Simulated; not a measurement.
**The first electron to leave Ir**

Aim: remove one electron from each of the outer sub-shells of Ir ([Xe] 4f14 5d(3/2: 4, 5/2: 3) 6s2) in turn, let the ion relax, and find the cheapest removal. The parent's configuration is the lowest that an earlier search found at this level.

Program: a radial shooting solver on a logarithmic mesh, Libxc functionals. Level of theory: Dirac Kohn-Sham, BLYP, spin-unpolarised, spherical densities, finite nucleus. These are calculated values, not measurements, unless marked.

3 further runs of the same task are left out: 3 set aside as unsound or not needed.

**1. Starting point**

* element: iridium (Z = 77)
* charge: 0
* electrons: 77
* configuration: [Xe] 4f14 5d(3/2: 4, 5/2: 3) 6s2
* nuclear rms radius: 5.4032 fm

A shell typed twice in an input gives the lower j, then the higher j.

**2. The parent, Ir**

The run's settings:

```text
Z 77
configuration [Xe] 4f14 5d4 5d3 6s2
relativity Dirac
functional b88,lyp
spin unpolarised
j_filling energy
nucleus finite rms 5.4032 fm
c 137.035999084
```

**3. Remove 6s1/2: [Xe] 4f14 5d(3/2: 4, 5/2: 3) 6s1**

Changes since step 2:

```diff
@@ -1,3 +1,3 @@
 Z 77
-configuration [Xe] 4f14 5d4 5d3 6s2
+configuration [Xe] 4f14 5d4 5d3 6s1
 relativity Dirac
```

**4. Remove 5d5/2: [Xe] 4f14 5d(3/2: 4, 5/2: 2) 6s2**

Changes since step 3:

```diff
@@ -1,3 +1,3 @@
 Z 77
-configuration [Xe] 4f14 5d4 5d3 6s1
+configuration [Xe] 4f14 5d4 5d2 6s2
 relativity Dirac
```

**5. Remove 5d3/2: [Xe] 4f14 5d(3/2: 3, 5/2: 3) 6s2**

Changes since step 4:

```diff
@@ -1,3 +1,3 @@
 Z 77
-configuration [Xe] 4f14 5d4 5d2 6s2
+configuration [Xe] 4f14 5d3 5d3 6s2
 relativity Dirac
```

**6. Remove 5p3/2: [Kr] 4d10 4f14 5s2 5p(1/2: 2, 3/2: 3) 5d(3/2: 4, 5/2: 3) 6s2**

Changes since step 5:

```diff
@@ -1,3 +1,3 @@
 Z 77
-configuration [Xe] 4f14 5d3 5d3 6s2
+configuration [Kr] 4d10 4f14 5s2 5p2 5p3 5d4 5d3 6s2
 relativity Dirac
```

**7. Ion rearranged (move 6s1/2 to 6p1/2 after a removal): [Xe] 4f14 5d(3/2: 4, 5/2: 3) 6p(1/2: 1, 3/2: 0)**

The run's settings:

```text
Z 77
configuration [Xe] 4f14 5d4 5d3 6p1 6p0
relativity Dirac
functional b88,lyp
spin unpolarised
j_filling energy
nucleus finite rms 5.4032 fm
c 137.035999084
```

**8. Ion rearranged (move 6s1/2 to 5d5/2 after a removal): [Xe] 4f14 5d(3/2: 4, 5/2: 4)**

Changes since step 7:

```diff
@@ -1,3 +1,3 @@
 Z 77
-configuration [Xe] 4f14 5d4 5d3 6p1 6p0
+configuration [Xe] 4f14 5d4 5d4
 relativity Dirac
```

What does the calculation give? Wanted: for each run, case; final configuration; Δ-SCF; −ε of the level emptied.

The runs gave:

| case | final configuration | Δ-SCF (eV) | −ε of the level emptied (eV) |
| --- | --- | --- | --- |
| ion rearranged (move 6s1/2 to 5d5/2 after a removal) | [Xe] 4f14 5d(3/2: 4, 5/2: 4) | 9.258 | - |
| remove 6s1/2 | [Xe] 4f14 5d(3/2: 4, 5/2: 3) 6s1 | 9.801 | 6.220 |
| remove 5d5/2 | [Xe] 4f14 5d(3/2: 4, 5/2: 2) 6s2 | 11.362 | 6.392 |
| remove 5d3/2 | [Xe] 4f14 5d(3/2: 3, 5/2: 3) 6s2 | 12.701 | 7.607 |
| ion rearranged (move 6s1/2 to 6p1/2 after a removal) | [Xe] 4f14 5d(3/2: 4, 5/2: 3) 6p(1/2: 1, 3/2: 0) | 15.426 | - |
| remove 5p3/2 | [Kr] 4d10 4f14 5s2 5p(1/2: 2, 3/2: 3) 5d(3/2: 4, 5/2: 3) 6s2 | 56.796 | 50.590 |

**Reading.** The 6s1/2 electron leaves first, at 9.801 eV; the next cheapest, 5d5/2, costs 11.362 eV. 6s1/2 is also the highest occupied level of the parent. A rearrangement lowers the ion further, to [Xe] 4f14 5d(3/2: 4, 5/2: 4) at 9.258 eV. NIST lists 8.967 eV (measured); its ground configuration differs from the one found lowest here for the ion. Spin polarisation and multiplet splitting are left out, so open shells lie too high by an amount that depends on their filling.

**Sources of the measured values.**

From NIST: ionisation energy of Ir 8.96702 eV.

Run times: 7 timed runs behind this took 0.22 to 5.3 s of wall time each (median 0.22 s), on one thread (processor not recorded).
